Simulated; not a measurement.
# FeSi (P2_13): from the listed cell to zero pressure

Aim: the volume at which the pressure of FeSi (P2_13) vanishes.

The COD entry's cell or inner coordinates are ideal or old and differ from later refinements, so a difference from it is no clean test against experiment.

Program: an electronic-structure code. Level of theory: DFT PBE, scalar-relativistic, plane waves, PAW. These are calculated values, not measurements.

**1. Starting point**

The structure is cubic, space group P2_13 (No. 198). Conventional cell: a = 4.551 Å, b = 4.551 Å, c = 4.551 Å, α = 90.00°, β = 90.00°, γ = 90.00°. Fe (site symmetry 3) has 7 Si at 2.32 to 2.55 Å as nearest neighbours. Si (site symmetry 3) has 7 Fe at 2.32 to 2.55 Å as nearest neighbours.

Coordinates:

```
Fe Si
1.0
     4.55070    0.00000    0.00000
     0.00000    4.55070    0.00000
     0.00000    0.00000    4.55070
Fe Si
4 4
Cartesian
  0.6213 0.6213 0.6213
  1.6541 3.9294 2.8966
  2.8966 1.6541 3.9294
  3.9294 2.8966 1.6541
  3.8335 3.8335 3.8335
  2.9925 0.7172 1.5582
  1.5582 2.9925 0.7172
  0.7172 1.5582 2.9925
```

**2. First run, at the start cell**

input.yaml

```yaml
crystal:
  lattice:
    - [4.5507, 0.0, 0.0]
    - [0.0, 4.5507, 0.0]
    - [0.0, 0.0, 4.5507]
  atoms:
    - { symbol: Fe, position: [0.13652, 0.13652, 0.13652] }
    - { symbol: Fe, position: [0.36348, 0.86348, 0.63652] }
    - { symbol: Fe, position: [0.63652, 0.36348, 0.86348] }
    - { symbol: Fe, position: [0.86348, 0.63652, 0.36348] }
    - { symbol: Si, position: [0.8424, 0.8424, 0.8424] }
    - { symbol: Si, position: [0.6576, 0.1576, 0.3424] }
    - { symbol: Si, position: [0.3424, 0.6576, 0.1576] }
    - { symbol: Si, position: [0.1576, 0.3424, 0.6576] }
basis:
  ecutwfc: 420
  ecutrho_ratio: 4
kpoints:
  mp_grid: { grid: [8, 8, 8] }
hamiltonian:
  xc: pbe
  pseudopotentials: { kind: paw, frozen_core: stored }
scf:
  occupations: { method: gaussian, width: 0.05 }
output:
  forces: true
  stress: true
  eigenvalues: true
relax:
  f_tol: 0.01
  max_steps: 60
  cell: { stress_tol: 0.04 }
```

Started as:

```sh
$ dft run input.yaml --threads 1 --pin off --max-ram 2560MiB --backend cpu --events-out ev --progress --plain --runs-dir out
```

**Question.** What will these runs give? Wanted: volume; pressure; conventional cell; gap on the mesh.

**Answer**, as computed:

| quantity | value |
| --- | --- |
| volume | 11.001 Å³/atom |
| pressure | -0.02 GPa |
| conventional cell | a = 4.448 Å, b = 4.448 Å, c = 4.448 Å, α = 90.00°, β = 90.00°, γ = 90.00° |
| gap on the mesh | 0.17 eV |

What this shows: The volume went from 11.78 to 11.00 Å³/atom (-6.6 %), where 0.02 GPa is left. Against the measured lattice constant a of FeSi, 4.4845 Å (300 K; powder; “Near coincidence of metal-insulator transition and quantum critical fluctuations: Electronic ground state and magnetic order in Fe1-xCoxSi”, 2023, arxiv:2303.13999), the calculated 4.448 Å is off by -0.8 %. 4 values of this kind are on record (4.4845 to 4.495 Å); this one was drawn at random among those near their median, those with a stated uncertainty first. The calculation has no thermal expansion or zero-point motion.

**Sources of the measured values.**

“Near coincidence of metal-insulator transition and quantum critical fluctuations: Electronic ground state and magnetic order in Fe1-xCoxSi”, 2023, arxiv:2303.13999 reports, for a powder of FeSi at 300 K: lattice constant a 4.4845 ± 0.0002 Å.

Run time: a run of the PBE cell relaxation behind this (8 atoms in its input) needed 3.3 min (wall time) on one thread of Intel Xeon at 2.5 GHz (Skylake/Cascade Lake), with a peak memory of 0.46 GiB. The host was shared, and the program was a development build.
